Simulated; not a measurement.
**LaReN3 (Pm-3m): Nb in place of La**

What happens around Nb in place of La in LaReN3 (Pm-3m)? The defect sits in a supercell of 20 host atoms, whose cell is held.

Program: an electronic-structure code. Level of theory: DFT PBEsol, scalar-relativistic, plane waves, PAW. These are calculated values, not measurements.

2 further runs of the same task are left out: 2 set aside as unsound or not needed. Runs told in other sessions of the task aren't counted.

### Step 1. Starting point

The cell holds 20 atoms (La3N12NbRe4): a = 6.793 Å, b = 6.793 Å, c = 6.793 Å, α = 109.47°, β = 109.47°, γ = 109.47°.

Coordinates:

```cif
data_structure
_symmetry_space_group_name_H-M 'P 1'
_symmetry_Int_Tables_number 1
_cell_length_a 6.7933
_cell_length_b 6.7933
_cell_length_c 6.7933
_cell_angle_alpha 109.471
_cell_angle_beta 109.471
_cell_angle_gamma 109.471
_cell_volume 241.34
loop_
_atom_site_label
_atom_site_type_symbol
_atom_site_fract_x
_atom_site_fract_y
_atom_site_fract_z
_atom_site_occupancy
Nb1 Nb 0.99514 0.49997 0.49570 1
La1 La 0.50000 0.00000 0.50000 1
La2 La 0.50000 0.50000 0.00000 1
La3 La 0.00000 0.00000 0.00000 1
N1 N 0.49884 0.74350 0.74881 1
N2 N 0.99909 0.26059 0.74054 1
N3 N 0.01024 0.74917 0.25772 1
N4 N 0.49423 0.25183 0.24933 1
N5 N 0.74266 0.50560 0.75787 1
N6 N 0.25832 0.00444 0.75889 1
N7 N 0.25282 0.49660 0.24206 1
N8 N 0.75347 0.99264 0.24620 1
N9 N 0.74784 0.75063 0.48916 1
N10 N 0.26441 0.24685 0.49812 1
N11 N 0.25238 0.76013 0.01941 1
N12 N 0.74322 0.24078 0.99067 1
Re1 Re 0.50000 0.50000 0.50000 1
Re2 Re 0.00000 0.00000 0.50000 1
Re3 Re 0.00000 0.50000 0.00000 1
Re4 Re 0.50000 0.00000 0.00000 1
```

The host was relaxed before at PBEsol: a = 3.922 Å, b = 3.922 Å, c = 3.922 Å, α = 90.00°, β = 90.00°, γ = 90.00° (conventional cell), 12.067 Å³/atom.

Places, in fractions of the supercell: Nb in place of La at (0.000, 0.500, 0.500). Its neighbours start displaced at random, with a spread of 0.05 Å in each coordinate.

### Step 2. The perfect crystal in the supercell of 20 atoms

Input file input.yaml:

```yaml
crystal:
  lattice:
    - [-3.9221155874, 3.9221155874, 3.9221155874]
    - [3.9221155874, -3.9221155874, 3.9221155874]
    - [3.9221155874, 3.9221155874, -3.9221155874]
  atoms:
    - { symbol: La, position: [0.0, 0.5, 0.5] }
    - { symbol: La, position: [0.5, 0.0, 0.5] }
    - { symbol: La, position: [0.5, 0.5, 0.0] }
    - { symbol: La, position: [0.0, 0.0, 0.0] }
    - { symbol: "N", position: [0.5, 0.75, 0.75] }
    - { symbol: "N", position: [0.0, 0.25, 0.75] }
    - { symbol: "N", position: [0.0, 0.75, 0.25] }
    - { symbol: "N", position: [0.5, 0.25, 0.25] }
    - { symbol: "N", position: [0.75, 0.5, 0.75] }
    - { symbol: "N", position: [0.25, 0.0, 0.75] }
    - { symbol: "N", position: [0.25, 0.5, 0.25] }
    - { symbol: "N", position: [0.75, 0.0, 0.25] }
    - { symbol: "N", position: [0.75, 0.75, 0.5] }
    - { symbol: "N", position: [0.25, 0.25, 0.5] }
    - { symbol: "N", position: [0.25, 0.75, 0.0] }
    - { symbol: "N", position: [0.75, 0.25, 0.0] }
    - { symbol: Re, position: [0.5, 0.5, 0.5] }
    - { symbol: Re, position: [0.0, 0.0, 0.5] }
    - { symbol: Re, position: [0.0, 0.5, 0.0] }
    - { symbol: Re, position: [0.5, 0.0, 0.0] }
basis:
  ecutwfc: 420
  xc_grid: 2
kpoints:
  mp_grid: { grid: [4, 4, 4], shift: [0.5, 0.5, 0.5] }
hamiltonian:
  xc: pbesol
scf:
  occupations: { method: gaussian, width: 0.05 }
output:
  forces: true
  stress: true
  eigenvalues: true
  write_density: true
  write_potential: true
  elf: true
  volumetric_format: npy
```

On the command line:

```bash
> dft run input.yaml --threads 8 --pin off --max-ram 14336MiB --backend cpu --events-out ev --progress --plain --runs-dir out
```

Output (excerpt; [...] marks lines left out):

```text
Warning: RAYON_NUM_THREADS=8 ignored (pool sized by the plan → 8); use --threads N
[...]
Pseudopotentials: kind: paw
Pseudopotential: La, paw, valence charge 11, recommended cutoff 420 eV (normal), La.paw
Pseudopotential: N, paw, valence charge 5, recommended cutoff 420 eV (normal), N.paw
Pseudopotential: Re, paw, valence charge 15, recommended cutoff 420 eV (normal), Re.paw
Functional definition: PBEsol
[...]
Crystal: 20 atoms, lattice volume = 241.335 Å³
Basis set: ecut = 420 eV, 4729 PW (Γ), exchange–correlation on 96×96×96 points (8 copies of the dense FFT grid, shifted against one another)
Bands: 102, of which v1, the nominal top of the filled ones, is band 82 counted from 1 (81 counted from 0)
Symmetry: 192 space group operations
Space group: Pm-3m (ITA 221), of the structure as read, at distance tolerance 6.2e-5 Å
k-points: 6 of 64
[...]
SCF iter   1: F=—  HF=-72154.062647 eV  |F-HF|=—  |Δ(HF+E_count)|=         —  Δρ=1.01e-2  dr2=2.02e-1  ethr=1.77e-3  ⟨swp⟩=5.5  Hψ=2188  notcnv=0  defer=26
[...]
SCF iter   6: F=-72153.999532 eV  HF=-72153.999532 eV  |F-HF|=1.03e-9  |Δ(HF+E_count)|=   3.99e-7  Δρ=4.38e-6  dr2=2.68e-8  ethr=6.10e-11  ⟨swp⟩=17.8  Hψ=5070  notcnv=0
[...]
SCF converged after 6 iterations
Free energy (F): -72153.999532 eV
[...]
E sigma→0 (E₀):  -72153.991341 eV
Entropy (-TS):   -0.016382 eV (-0.819 meV/atom)
Fermi energy:    16.389056 eV
[...]
--- Forces (eV/Å), atoms counted from 1 ---
  atom   1  La     0.00000000    -0.00000000     0.00000000
  atom   2  La     0.00000000    -0.00000000     0.00000000
  atom   3  La     0.00000000    -0.00000000     0.00000000
  atom   4  La     0.00000000    -0.00000000     0.00000000
  atom   5  N     -0.00000000    -0.00000000    -0.00000000
  atom   6  N     -0.00000000     0.00000000     0.00000000
  atom   7  N     -0.00000000     0.00000000    -0.00000000
  atom   8  N     -0.00000000    -0.00000000    -0.00000000
[...]
--- Stress (GPa, compression-positive) ---
       -0.030119       0.000000       0.000000
       -0.000000      -0.030119      -0.000000
        0.000000       0.000000      -0.030119
  P = ⅓ Tr σ = -0.0301 GPa (-0.301 kbar)
--- Band table (eV; the first three rows and the last of 6) ---
[...]
```

It took 2.5 s on 8 threads of Intel Xeon Platinum 8488C (Sapphire Rapids), shared host; peak memory 1.2 GiB.

Result: volume 12.067 Å³/atom, pressure -0.03 GPa, a metal on this mesh.

### Step 3. Charge 0, atoms relaxed

Input file input.yaml:

```yaml
crystal:
  lattice:
    - [-3.9221155874, 3.9221155874, 3.9221155874]
    - [3.9221155874, -3.9221155874, 3.9221155874]
    - [3.9221155874, 3.9221155874, -3.9221155874]
  atoms:
    - { symbol: Nb, position: [-0.0048633264, 0.4999650274, 0.4956999028] }
    - { symbol: La, position: [0.5, 0.0, 0.5] }
    - { symbol: La, position: [0.5, 0.5, 0.0] }
    - { symbol: La, position: [0.0, 0.0, 0.0] }
    - { symbol: "N", position: [0.4988360312, 0.7434984253, 0.7488075226] }
    - { symbol: "N", position: [-0.0009136892, 0.2605885964, 0.7405439805] }
    - { symbol: "N", position: [0.0102423718, 0.7491731881, 0.2577239149] }
    - { symbol: "N", position: [0.4942251611, 0.2518271135, 0.2493269245] }
    - { symbol: "N", position: [0.7426605157, 0.50559875, 0.7578692131] }
    - { symbol: "N", position: [0.2583182918, 0.0044428089, 0.7588883126] }
    - { symbol: "N", position: [0.2528214423, 0.4966033322, 0.2420613571] }
    - { symbol: "N", position: [0.753472491, -0.0073621046, 0.2461966154] }
    - { symbol: "N", position: [0.7478383197, 0.7506332986, 0.489164534] }
    - { symbol: "N", position: [0.2644127668, 0.2468490931, 0.4981207864] }
    - { symbol: "N", position: [0.2523750402, 0.7601287505, 0.0194077049] }
    - { symbol: "N", position: [0.7432182479, 0.2407812043, -0.0093313517] }
    - { symbol: Re, position: [0.5, 0.5, 0.5] }
    - { symbol: Re, position: [0.0, 0.0, 0.5] }
    - { symbol: Re, position: [0.0, 0.5, 0.0] }
    - { symbol: Re, position: [0.5, 0.0, 0.0] }
basis:
  ecutwfc: 420
  xc_grid: 2
kpoints:
  mp_grid: { grid: [4, 4, 4], shift: [0.5, 0.5, 0.5] }
hamiltonian:
  xc: pbesol
scf:
  occupations: { method: gaussian, width: 0.05 }
output:
  forces: true
  stress: false
  eigenvalues: true
  write_density: true
  write_potential: true
  elf: true
  volumetric_format: npy
relax:
  adjacent_minimum: "off"
  f_tol: 0.03
  max_steps: 40
```

On the command line:

```bash
> dft run input.yaml --threads 8 --pin off --max-ram 14336MiB --backend cpu --events-out ev --progress --plain --runs-dir out
```

Output (excerpt; [...] marks lines left out):

```text
Warning: RAYON_NUM_THREADS=8 ignored (pool sized by the plan → 8); use --threads N
[...]
[... 1 set-up line as earlier in the session ...]
Pseudopotential: Nb, paw, valence charge 13, recommended cutoff 420 eV (normal), Nb.paw
[... 4 set-up lines as earlier in the session ...]
[...]
Crystal: 20 atoms, lattice volume = 241.335 Å³
Basis set: ecut = 420 eV, 4729 PW (Γ), exchange–correlation on 96×96×96 points (8 copies of the dense FFT grid, shifted against one another)
Bands: 103, of which v1, the nominal top of the filled ones, is band 83 counted from 1 (82 counted from 0)
Symmetry: 1 space group operations
Space group: P1 (ITA 1), of the structure as read, at distance tolerance 6.2e-5 Å
[...]
relax step  13: F+E_penalty+E_count = -70485.16586571 eV  Δ(F+E_penalty+E_count) = -1.535e-1 eV  max|allowed force component| = 7.093e-1 eV/Å  Δτ_max = 0.2000 Å  (6 SCF iters, dr2 threshold 1.00e-4 eV, accepted)
[...]
relax step  19: F+E_penalty+E_count = -70485.24835034 eV  Δ(F+E_penalty+E_count) = -2.672e-3 eV  max|allowed force component| = 1.110e-1 eV/Å  Δτ_max = 0.0359 Å  (6 SCF iters, dr2 threshold 2.81e-6 eV, accepted)
[...]
relax step  25: F+E_penalty+E_count = -70485.29012988 eV  Δ(F+E_penalty+E_count) = -6.634e-3 eV  max|allowed force component| = 1.298e-1 eV/Å  Δτ_max = 0.0212 Å  (6 SCF iters, dr2 threshold 3.06e-5 eV, accepted)
relax step  26: F+E_penalty+E_count = -70485.29032266 eV  Δ(F+E_penalty+E_count) = -1.928e-4 eV  max|allowed force component| = 9.704e-2 eV/Å  Δτ_max = 0.0494 Å  (6 SCF iters, dr2 threshold 4.05e-6 eV, accepted)
relax step  27: F+E_penalty+E_count = -70485.29349077 eV  Δ(F+E_penalty+E_count) = -3.168e-3 eV  max|allowed force component| = 4.678e-2 eV/Å  Δτ_max = 0.0222 Å  (6 SCF iters, dr2 threshold 2.26e-6 eV, accepted)
```

(Continued in part 2 of 2.)
